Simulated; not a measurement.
# CO on a Si(100) slab cut from the P6_3/mmc phase: a probe moved over the surface at fixed height, part 3 of 4

How does the energy of CO on a Si(100) slab cut from the P6_3/mmc phase (16 atoms of substrate and one adsorbate in a 2 × 1 cell) change over two coordinates at once? A grid of runs gives the map.

DFT PBE+D3(BJ), scalar-relativistic, plane waves, PAW. Earlier steps stand in the parts before.

## Step 8: Point (1/4, 0/4) of the map's two axes

The input, input.yaml:

```yaml
crystal:
  lattice:
    - [7.6310340394, 0.0, 0.0]
    - [0.0, 6.3129357895, 0.0]
    - [0.0, 0.0, 23.3818711397]
  atoms:
    - { symbol: Si, position: [0.0, 0.9369021388, 0.1710727074] }
    - { symbol: Si, position: [0.5, 0.9369021388, 0.1710727074] }
    - { symbol: Si, position: [0.0, 0.5630978612, 0.1710727074] }
    - { symbol: Si, position: [0.5, 0.5630978612, 0.1710727074] }
    - { symbol: Si, position: [0.25, 0.4369021388, 0.2181794972] }
    - { symbol: Si, position: [0.75, 0.4369021388, 0.2181794972] }
    - { symbol: Si, position: [0.25, 0.0630978612, 0.2181794972] }
    - { symbol: Si, position: [0.75, 0.0630978612, 0.2181794972] }
    - { symbol: Si, position: [0.25, 0.9332664454, 0.3129675409] }
    - { symbol: Si, position: [0.75, 0.9332664454, 0.3129675409] }
    - { symbol: Si, position: [0.25, 0.5667335546, 0.3129675409] }
    - { symbol: Si, position: [0.75, 0.5667335546, 0.3129675409] }
    - { symbol: Si, position: [0.0, 0.4266292815, 0.3520621207] }
    - { symbol: Si, position: [0.5, 0.4266292815, 0.3520621207] }
    - { symbol: Si, position: [0.0, 0.0733707185, 0.3520621207] }
    - { symbol: Si, position: [0.5, 0.0733707185, 0.3520621207] }
    - { symbol: O, position: [0.125, 0.4266292815, 0.497473922] }
    - { symbol: C, position: [0.125, 0.4266292815, 0.5466573254] }
basis:
  ecutwfc: 420
kpoints:
  mp_grid: { grid: [4, 4, 1] }
hamiltonian:
  xc: pbe
  pseudopotentials: { kind: paw, paw: { folder: soft_1 } }
  dispersion: d3bj
scf:
  occupations: { method: gaussian, width: 0.05 }
output:
  forces: true
  eigenvalues: true
  write_density: true
  write_potential: true
  elf: true
  volumetric_format: npy
efield:
  axis: 3
  dipole_correction: true
  ramp_width: 0.04
```

Command:

```bash
$ dft run input.yaml --threads 1 --pin off --max-ram 3072MiB --backend cpu --events-out ev --progress --plain --runs-dir out
```

What it wrote:

```text
Warning: RAYON_NUM_THREADS=1 ignored (pool sized by the plan → 1); use --threads N
[... 10 set-up lines as earlier in the session ...]
Crystal: 18 atoms, lattice volume = 1126.404 Å³
Basis set: ecut = 420 eV, 22067 PW (Γ), exchange–correlation on 108×90×320 points (8 copies of the dense FFT grid, shifted against one another)
Bands: 55, of which v1, the nominal top of the filled ones, is band 37 counted from 1 (36 counted from 0)
Symmetry: 1 space group operations
Space group: P1 (ITA 1), of the structure as read, at distance tolerance 1.0e-4 Å
k-points: 10 of 16 (time reversal used)
[... 9 set-up lines as earlier in the session ...]
SCF iter   1: F=—  HF=-10989.006304 eV  |F-HF|=—  |Δ(HF+E_count)|=         —  Δρ=3.01e-2  dr2=1.23e1  ethr=3.10e-3  p=-0.000 e·Å  D=-2.09e-7 V/Å  ΔV_dip=0.00 eV  dr2_dipole=8.20e-4  V_vac-E_F(+/−)=6.14/6.14 eV  ⟨swp⟩=9.5  Hψ=3491  notcnv=0  defer=25
efield: sawtooth ramp at fractional position 0.8389 (placed from the atoms, in the widest stretch of the axis that holds none; the zero of the levels goes with the place), width 0.0400; the density the first Hamiltonian is built on has a dipole p = -0.000 e·Å; the dipole correction subtracts the counter field D = -2.09e-7 V/Å, which shifts the + side's vacuum level by +0.00 eV against the − side's; the planar-averaged density in the ramp window peaks in size at 2.7e-7 e/Å³
preconditioner: auto → LDOS  [metal: Δε(μ)=0.077 eV  Ē_g=7.771 eV  σ=0.050 eV  W_gap=0.50  n_scr=102 (ndim 8)  ℏωp=9.4 eV  f_vac=0.571  D(μ)=4.29/eV (n_scr^D=8)  β→1.0]
SCF iter   2: F=—  HF=-10988.502094 eV  |F-HF|=—  |Δ(HF+E_count)|=   5.04e-1  Δρ=3.39e-2  dr2=1.35e1  ethr=3.10e-3  p=0.249 e·Å  D=4.00e-2 V/Å  ΔV_dip=-0.94 eV  dr2_dipole=3.24e-1  V_vac-E_F(+/−)=3.64/4.57 eV  ⟨swp⟩=4.1  Hψ=1572  notcnv=0  defer=115
SCF iter   3: F=—  HF=-10987.536266 eV  |F-HF|=—  |Δ(HF+E_count)|=   9.66e-1  Δρ=2.50e-2  dr2=7.24e0  ethr=3.10e-3  p=-0.225 e·Å  D=-3.62e-2 V/Å  ΔV_dip=0.85 eV  dr2_dipole=4.87e-2  V_vac-E_F(+/−)=5.97/5.12 eV  ⟨swp⟩=3.4  Hψ=1528  notcnv=0  defer=119
SCF iter   4: F=—  HF=-10986.054945 eV  |F-HF|=—  |Δ(HF+E_count)|=    1.48e0  Δρ=9.02e-3  dr2=1.08e0  ethr=3.10e-3  p=-0.085 e·Å  D=-1.37e-2 V/Å  ΔV_dip=0.32 eV  dr2_dipole=1.86e-2  V_vac-E_F(+/−)=5.28/4.96 eV  ⟨swp⟩=2.0  Hψ=858  notcnv=0  defer=122
SCF iter   5: F=—  HF=-10985.825409 eV  |F-HF|=—  |Δ(HF+E_count)|=   2.30e-1  Δρ=1.79e-3  dr2=4.51e-2  ethr=1.46e-3  p=0.002 e·Å  D=3.00e-4 V/Å  ΔV_dip=-0.01 eV  dr2_dipole=2.32e-4  V_vac-E_F(+/−)=4.81/4.82 eV  ⟨swp⟩=2.3  Hψ=1005  notcnv=0  defer=118
SCF iter   6: F=—  HF=-10985.818964 eV  |F-HF|=—  |Δ(HF+E_count)|=   6.44e-3  Δρ=2.20e-4  dr2=1.01e-3  ethr=6.10e-5  p=0.021 e·Å  D=3.34e-3 V/Å  ΔV_dip=-0.08 eV  dr2_dipole=5.67e-7  V_vac-E_F(+/−)=4.68/4.76 eV  ⟨swp⟩=2.1  Hψ=860  notcnv=0  defer=119
SCF iter   7: F=—  HF=-10985.819297 eV  |F-HF|=—  |Δ(HF+E_count)|=   3.33e-4  Δρ=8.47e-5  dr2=1.69e-4  ethr=1.37e-6  p=0.020 e·Å  D=3.19e-3 V/Å  ΔV_dip=-0.07 eV  dr2_dipole=1.80e-6  V_vac-E_F(+/−)=4.67/4.74 eV  ⟨swp⟩=2.2  Hψ=748  notcnv=0  defer=119
SCF iter   8: F=—  HF=-10985.819337 eV  |F-HF|=—  |Δ(HF+E_count)|=   4.03e-5  Δρ=3.58e-5  dr2=3.73e-5  ethr=2.29e-7  p=0.018 e·Å  D=2.95e-3 V/Å  ΔV_dip=-0.07 eV  dr2_dipole=1.06e-7  V_vac-E_F(+/−)=4.66/4.73 eV  ⟨swp⟩=2.0  Hψ=701  notcnv=0  defer=119
SCF iter   9: F=—  HF=-10985.819303 eV  |F-HF|=—  |Δ(HF+E_count)|=   3.40e-5  Δρ=1.15e-5  dr2=2.67e-6  ethr=5.04e-8  p=0.018 e·Å  D=2.86e-3 V/Å  ΔV_dip=-0.07 eV  dr2_dipole=1.78e-8  V_vac-E_F(+/−)=4.66/4.73 eV  ⟨swp⟩=2.1  Hψ=804  notcnv=0  defer=119
SCF iter  10: F=—  HF=-10985.819305 eV  |F-HF|=—  |Δ(HF+E_count)|=   1.64e-6  Δρ=4.42e-6  dr2=3.66e-7  ethr=3.61e-9  p=0.018 e·Å  D=2.81e-3 V/Å  ΔV_dip=-0.07 eV  dr2_dipole=1.80e-8  V_vac-E_F(+/−)=4.66/4.73 eV  ⟨swp⟩=2.0  Hψ=776  notcnv=0  defer=119
SCF iter  11: F=-10985.819305 eV  HF=-10985.819305 eV  |F-HF|=1.88e-8  |Δ(HF+E_count)|=   1.07e-7  Δρ=8.94e-7  dr2=1.47e-8  ethr=1.35e-10  p=0.018 e·Å  D=2.81e-3 V/Å  ΔV_dip=-0.07 eV  dr2_dipole=1.63e-11  V_vac-E_F(+/−)=4.66/4.73 eV  ⟨swp⟩=27.5  Hψ=6315  notcnv=0
SCF 1 converged in 11 iterations: F = -10985.819305 eV  dr2 = 1.47e-8
WARN: The output density's exchange-correlation potential varies sharply where the density is thin. Do not read a vacuum level from v_tot or v_xc, or from such a field of the output density. On a cell that repeats whose density bears no net charge and no dipole along the vacuum's axis use v_es (v_loc + v_h of the components); under efield.dipole_correction with no amplitude use v_es + v_field, which holds any external_charges[].barrier, or the levels of the report's work_function block, which leave it out; under a non-zero efield.amplitude the vacuum is tilted and has no level; on a cell that repeats and bears such a dipole with no correction it is tilted too, and efield.dipole_correction with no amplitude gives each side of its ramp a level where efield: is served; in a cell that repeats whose density bears a net charge (total_charge, or a fill off its count) it is curved and has none; of a slab under crystal.periodic whose density bears no net charge use v_es, which has a level on each side, short of where the two are joined; of another it falls or rises all the way out and has none; of a slab beside external_charges read slab_vacuum_level instead, which it has where they leave it neutral. The grid or the basis barely resolves most such structure, and the values can differ between equally converged runs; as a rule a tighter scf.convergence.dr2_threshold does not remove it. Where the density itself ripples (under the LDA too) a higher basis.ecutwfc lessens it. The files hold the spikes' plane waves up to the density's cutoff. Files: v_tot_of_output_density and the like, and their columns of v_z.tsv (output.write_potential); v_xc_of_output_density and the like, and their columns of v_comp_z.tsv (output.write_potential_components). Measured: with its Gaussian average of σ = 0.25 Å subtracted twice, the exchange-correlation potential is over 0.1 eV at 2632 of the grid points where the equally averaged density (valence and model cores) is under 1e-3 e/Å³, and 0.770 eV at the most among them, at an averaged density of 1.8e-4 e/Å³. The input density's (outcome.potential() and, of a run that writes arrays, v_tot and v_xc) is over 0.1 eV, so measured, at 2627 points of its own thin density, 0.771 eV at the most. See output.write_potential in the manual, Limitations
SCF converged after 11 iterations
Free energy (F): -10985.819305 eV
Harris-Foulkes:  -10985.819305 eV  (|F-HF|=1.88e-8)
Internal energy: -10985.814797 eV  (E = F + TS)
E sigma→0 (E₀):  -10985.817051 eV
Entropy (-TS):   -0.004508 eV (-0.250 meV/atom)
Fermi energy:    -1.374893 eV
Dipole field:    D = 0.002810 V/Å  (p = 0.017489 e·Å, saw-weighted, corrected)
Work function:   Φ+ = 4.6613 eV   Φ− = 4.7270 eV
Levels:          The Fermi level and band energies are counted from a zero that moves with the ramp; work functions are not
--- Per-component energies (eV) ---
  E_band       = -516.627026
  E_kinetic    = 881.387419
  E_local      = -17497.195295  (includes V_loc(G=0)·N_el)
  E_nonlocal   = 444.636928
  E_hartree    = 8311.407040
  E_xc         = -1008.638822
  E_vxc        = -894.554194  (∫ρ·V_xc dr)
  E_paw        = -8445.343552  (= ΣΔE_a)
  E_vpaw       = -74.012295  (= ΣTr[D̂ρ^β])
  E_aug_tail   = 0.001393  (compensation charges beyond the density's cutoff)
  E_efield     = 0.000025  (sawtooth field / dipole correction)
  E_vefield    = 0.296719  (∫n·V_field dr)
  E_ewald      = 6332.188237
  E_disp       = -4.258169  (pairwise vdW)
  E_smearing   = -0.004508  (= −TS)
  E_closure    = -0.000000  (closes the sum)
  Σ components = -10985.819305   (vs F -10985.819305, Δ=0.00e0)
--- Forces (eV/Å), atoms counted from 1 ---
  atom   1  Si     0.00057220    -0.77818275     0.62286447
  atom   2  Si    -0.00203338    -0.78116503     0.62891948
  atom   3  Si    -0.00026661     0.77928228     0.62151119
  atom   4  Si     0.00207085     0.77821977     0.61543853
  atom   5  Si    -0.00374744     0.01282576    -0.58700803
  atom   6  Si     0.00182926     0.01369605    -0.58896527
  atom   7  Si     0.00179523    -0.01601646    -0.59262594
  atom   8  Si    -0.00200954    -0.01517500    -0.59260385
  atom   9  Si    -0.00437913     0.00218025    -0.00654228
  atom  10  Si     0.00567425     0.00389861    -0.00583964
  atom  11  Si    -0.00141819     0.00738622     0.00585926
  atom  12  Si    -0.00010391     0.00342143    -0.00215036
  atom  13  Si    -0.01465705    -0.07675554    -0.08752027
  atom  14  Si    -0.00291695    -0.06879930    -0.01465917
  atom  15  Si    -0.00549753     0.05666188    -0.01280833
  atom  16  Si    -0.00041527     0.06939336    -0.02192445
  atom  17  O      0.03210695     0.01245679     1.55511908
  atom  18  C     -0.00660794    -0.00333754    -1.53709347
  max |Σ_I F_I| component: 2.90e-5 eV/Å
--- Band table (eV; the first three rows and the last of 10) ---
  k-point 0: bands = ["-25.9161", "-13.0418", "-11.7279", "-11.3488", "-11.0572", "-10.6734", "-10.4221", "-9.7650", "-9.3673", "-9.2807", "-8.9477", "-8.6344", "-8.5495", "-8.5445", "-8.2085", "-7.7507", "-7.0966", "-6.7564", "-5.9615", "-5.7942", "-5.6637", "-5.3732", "-5.1885", "-4.8049", "-4.7312", "-4.0442", "-4.0228", "-3.8403", "-3.0498", "-3.0167", "-2.7243", "-2.6278", "-2.4160", "-2.2788", "-1.9802", "-1.4825", "-1.4447", "-1.3139", "-1.0920", "-0.1825", "0.0893", "0.3242", "0.7307", "0.8131", "0.9335", "0.9451", "1.1865", "1.6705", "1.6799", "1.6881", "1.7146", "1.8281", "2.0804", "2.1256", "2.4831"]
  k-point 1: bands = ["-25.9161", "-12.8394", "-11.5343", "-11.3444", "-11.1639", "-11.0526", "-10.3075", "-10.0689", "-9.8582", "-9.6783", "-8.7171", "-8.5500", "-8.5488", "-8.1222", "-7.8205", "-7.6179", "-7.3057", "-7.3002", "-5.9621", "-5.8471", "-5.0850", "-5.0343", "-4.7355", "-4.6078", "-4.1166", "-3.8781", "-3.5196", "-3.4368", "-3.4030", "-3.3415", "-2.8905", "-2.7721", "-2.4689", "-2.4526", "-2.1229", "-1.8278", "-1.5442", "-1.4270", "-1.0528", "-0.4338", "-0.0181", "0.1922", "0.3212", "0.6295", "0.8956", "0.9051", "0.9721", "1.0492", "1.5291", "1.6832", "1.8082", "1.9064", "2.0983", "2.1804", "2.4485"]
  k-point 2: bands = ["-25.9161", "-12.2828", "-12.2084", "-11.0820", "-10.9828", "-10.9021", "-10.7079", "-10.5359", "-10.1536", "-9.5987", "-8.5521", "-8.5494", "-8.3732", "-8.2372", "-8.0940", "-8.0337", "-6.9572", "-6.8492", "-5.9509", "-5.4191", "-5.3878", "-4.1230", "-4.0920", "-4.0522", "-3.7626", "-3.7237", "-3.7052", "-3.6744", "-3.4470", "-3.4050", "-3.3677", "-2.5602", "-2.4583", "-2.4135", "-2.3606", "-2.3466", "-1.9027", "-1.1426", "-0.9354", "-0.6340", "-0.4022", "0.2941", "0.4756", "0.5006", "0.6366", "0.7335", "0.8500", "0.8649", "0.9292", "0.9746", "1.0861", "1.6936", "1.7025", "1.7805", "1.8400"]
  k-point 9: bands = ["-25.9161", "-11.7462", "-11.7425", "-11.6885", "-11.6880", "-11.0570", "-10.5142", "-10.5080", "-10.3762", "-10.3758", "-8.5513", "-8.5497", "-7.4999", "-7.4992", "-7.3668", "-7.3664", "-6.1394", "-6.1385", "-6.0651", "-6.0626", "-5.9488", "-4.8384", "-4.8312", "-4.6434", "-4.6412", "-4.0312", "-4.0311", "-3.9006", "-3.9005", "-3.3862", "-3.3858", "-3.2823", "-3.2819", "-2.0412", "-2.0173", "-1.8379", "-1.8357", "-1.0952", "-1.0942", "-0.8565", "-0.8458", "0.8656", "0.9009", "1.0221", "1.0276", "1.1022", "1.1037", "1.9780", "1.9964", "2.0052", "2.0269", "2.6787", "2.6844", "2.9139", "2.9407"]
```

Wall time 82 s (1 thread of Arm Neoverse V2, shared host); peak memory 1.1 GiB.

This gives work function 4.66 eV (top face), 4.73 eV (bottom face); dipole along +c 0.017 e·Å per cell.

Plane-averaged electrostatic potential energy of an electron across the slab, counted from the Fermi level:

z (Å), V (eV) and a bar:
```
     0.00       4.73 ##############################
     0.29       4.72 ##############################
     0.88       4.72 ##############################
     1.17       4.70 ##############################
     1.46       4.68 ##############################
     2.05       4.51 ##############################
     2.34       4.26 #############################
     2.63       3.75 ############################
     2.92       2.69 ##########################
     3.51      -3.13 ##############
     3.80      -5.06 ##########
     4.09      -6.03 ########
     4.68      -7.89 ####
     4.97      -6.32 #######
     5.26      -5.30 #########
     5.85      -0.27 ####################
     6.14       1.45 #######################
     6.43       0.85 ######################
     7.01      -5.32 #########
     7.31      -6.82 ######
     7.60      -9.44 #
     7.89      -9.87 
     8.48      -5.57 #########
     8.77      -3.00 ##############
     9.06       0.74 ######################
     9.65       3.68 ############################
     9.94       4.14 #############################
    10.23       4.35 #############################
    10.81       4.37 #############################
    11.11       3.87 ############################
    11.40       3.18 ###########################
    11.69       2.87 ##########################
    12.28       3.16 ###########################
    12.57       2.55 ##########################
    12.86       2.45 #########################
    13.44       4.05 #############################
    13.74       4.43 #############################
    14.03       4.57 ##############################
    14.61       4.65 ##############################
    14.91       4.66 ##############################
    15.20       4.66 ##############################
    15.78       4.66 ##############################
    16.08       4.66 ##############################
    16.37       4.66 ##############################
    16.66       4.66 ##############################
    17.24       4.66 ##############################
    17.54       4.66 ##############################
    17.83       4.66 ##############################
    18.41       4.66 ##############################
    18.71       4.66 ##############################
```

Density in a lattice plane of the grid's cell (edges 7.63 and 23.38 Å, at 0.427 of the third edge), which holds Si and O and C.

Values in e/Å³, 12 rows by 6 columns:
```
0.00 0.00 0.00 0.00 0.00 0.00
0.00 0.00 0.00 0.00 0.00 0.00
0.00 0.00 0.00 0.00 0.00 0.00
0.00 0.00 0.00 0.00 0.00 0.00
0.09 0.43 0.01 0.00 0.00 0.00
0.28 5.05 0.02 0.00 0.00 0.00
0.07 0.02 0.02 0.08 0.02 0.02
0.22 0.39 0.39 0.23 0.39 0.39
0.05 0.30 0.30 0.05 0.30 0.30
0.31 0.22 0.22 0.32 0.22 0.22
0.01 0.00 0.00 0.01 0.00 0.00
0.00 0.00 0.00 0.00 0.00 0.00
```
Columns run along the first of these edges and rows up along the second, over one cell in 6 and 12 even steps from the bottom left corner. Atoms in the plane (fractional): Si at (0.25, 0.22), Si at (0.75, 0.22), Si at (0.00, 0.35), Si at (0.50, 0.35), O at (0.12, 0.50), C at (0.12, 0.55).

ELF in the same plane.

Ten even steps from ' ' (0.00) to '@' (1.00):
```
                
                
                
                
                
                
**%%**::      ::
@@@@@@==      ==
##::##..      ..
**--**          
  ++..  --..    
%%++  ++%%++  ++
++%%++%%==%%++%%
==**++**==**++**
  ==##==  ==##==
++%%--%%++%%--%%
%%##::##%%##::##
**--  --**--  --
                
                
```
Columns run along the first of these edges and rows up along the second, over one cell in 8 and 20 even steps from the bottom left corner. Atoms in the plane (fractional): Si at (0.25, 0.22), Si at (0.75, 0.22), Si at (0.00, 0.35), Si at (0.50, 0.35), O at (0.12, 0.50), C at (0.12, 0.55).

Both are smooth fields of the valence electrons: close to the nuclei they are not physical.

Outside the cores ELF peaks at 1.00 beside C, off the lines to its neighbours, 0.8 Å from C; 0.96 on the Si–Si line, 1.2 Å from Si; 0.91 beside O, off the lines to its neighbours, 0.6 Å from O.

## Step 9: Grid point (0/4, 3/4) of the map's two axes

input.yaml, as its differences from that of step 8:

```diff
@@ -22,4 +22,4 @@
     - { symbol: Si, position: [0.5, 0.0733707185, 0.3520621207] }
-    - { symbol: O, position: [0.125, 0.4266292815, 0.497473922] }
-    - { symbol: C, position: [0.125, 0.4266292815, 0.5466573254] }
+    - { symbol: O, position: [0.0, 1.1766292815, 0.497473922] }
+    - { symbol: C, position: [0.0, 1.1766292815, 0.5466573254] }
 basis:
@@ -37,6 +37,2 @@
   eigenvalues: true
-  write_density: true
-  write_potential: true
-  elf: true
-  volumetric_format: npy
 efield:
```

Command:

```bash
$ dft run input.yaml --threads 1 --pin off --max-ram 3072MiB --backend cpu --events-out ev --progress --plain --runs-dir out
```

What it wrote (excerpt; [...] marks lines left out):

```text
[...]
SCF converged after 11 iterations
Free energy (F): -10985.794036 eV
[...]
E sigma→0 (E₀):  -10985.791701 eV
Entropy (-TS):   -0.004670 eV (-0.259 meV/atom)
Fermi energy:    -1.358599 eV
Dipole field:    D = 0.004266 V/Å  (p = 0.026558 e·Å, saw-weighted, corrected)
Work function:   Φ+ = 4.6259 eV   Φ− = 4.7257 eV
[...]
  atom   2  Si     0.00000000    -0.77221522     0.61398934
  atom   3  Si     0.00000000     0.77769947     0.62296778
  atom   4  Si     0.00000000     0.77492996     0.62510483
  atom   5  Si     0.00334675     0.01387987    -0.59280488
  atom   6  Si    -0.00334675     0.01387987    -0.59280488
  atom   7  Si    -0.00085811    -0.01175088    -0.59053192
  atom   8  Si     0.00085811    -0.01175088    -0.59053192
[...]
--- Band table (eV; the first three rows and the last of 9) ---
[...]
```

It took 57 s on 1 thread of Arm Neoverse V2, shared host; peak memory 1 GiB.

This gives work function 4.63 eV (top face), 4.73 eV (bottom face); dipole along +c 0.027 e·Å per cell.

## Step 10: Grid point (1/4, 2/4) of the map's two axes

input.yaml, as its differences from that of step 9:

```diff
@@ -22,4 +22,4 @@
     - { symbol: Si, position: [0.5, 0.0733707185, 0.3520621207] }
-    - { symbol: O, position: [0.0, 1.1766292815, 0.497473922] }
-    - { symbol: C, position: [0.0, 1.1766292815, 0.5466573254] }
+    - { symbol: O, position: [0.125, 0.9266292815, 0.497473922] }
+    - { symbol: C, position: [0.125, 0.9266292815, 0.5466573254] }
 basis:
```

Command:

```bash
$ dft run input.yaml --threads 1 --pin off --max-ram 3072MiB --backend cpu --events-out ev --progress --plain --runs-dir out
```

What it wrote (excerpt; [...] marks lines left out):

```text
[...]
SCF converged after 11 iterations
Free energy (F): -10985.829462 eV
[...]
E sigma→0 (E₀):  -10985.827210 eV
Entropy (-TS):   -0.004503 eV (-0.250 meV/atom)
Fermi energy:    -1.385534 eV
Dipole field:    D = 0.001909 V/Å  (p = 0.011884 e·Å, saw-weighted, corrected)
Work function:   Φ+ = 4.6837 eV   Φ− = 4.7283 eV
[...]
  atom   2  Si     0.00222134    -0.78218407     0.61790852
  atom   3  Si     0.00045398     0.77984906     0.62229590
  atom   4  Si    -0.00153244     0.78428070     0.62871809
  atom   5  Si     0.00074336     0.01678661    -0.59131743
  atom   6  Si    -0.00058564     0.01562136    -0.59169318
  atom   7  Si    -0.00397669    -0.01428767    -0.58485102
  atom   8  Si     0.00254002    -0.01431739    -0.58813074
[...]
--- Band table (eV; the first three rows and the last of 10) ---
[...]
```

It took 62 s on 1 thread of Arm Neoverse V2, shared host; peak memory 1.1 GiB.

Read from this run: work function 4.68 eV (top face), 4.73 eV (bottom face); dipole along +c 0.012 e·Å per cell.

[end of part 3 of 4]
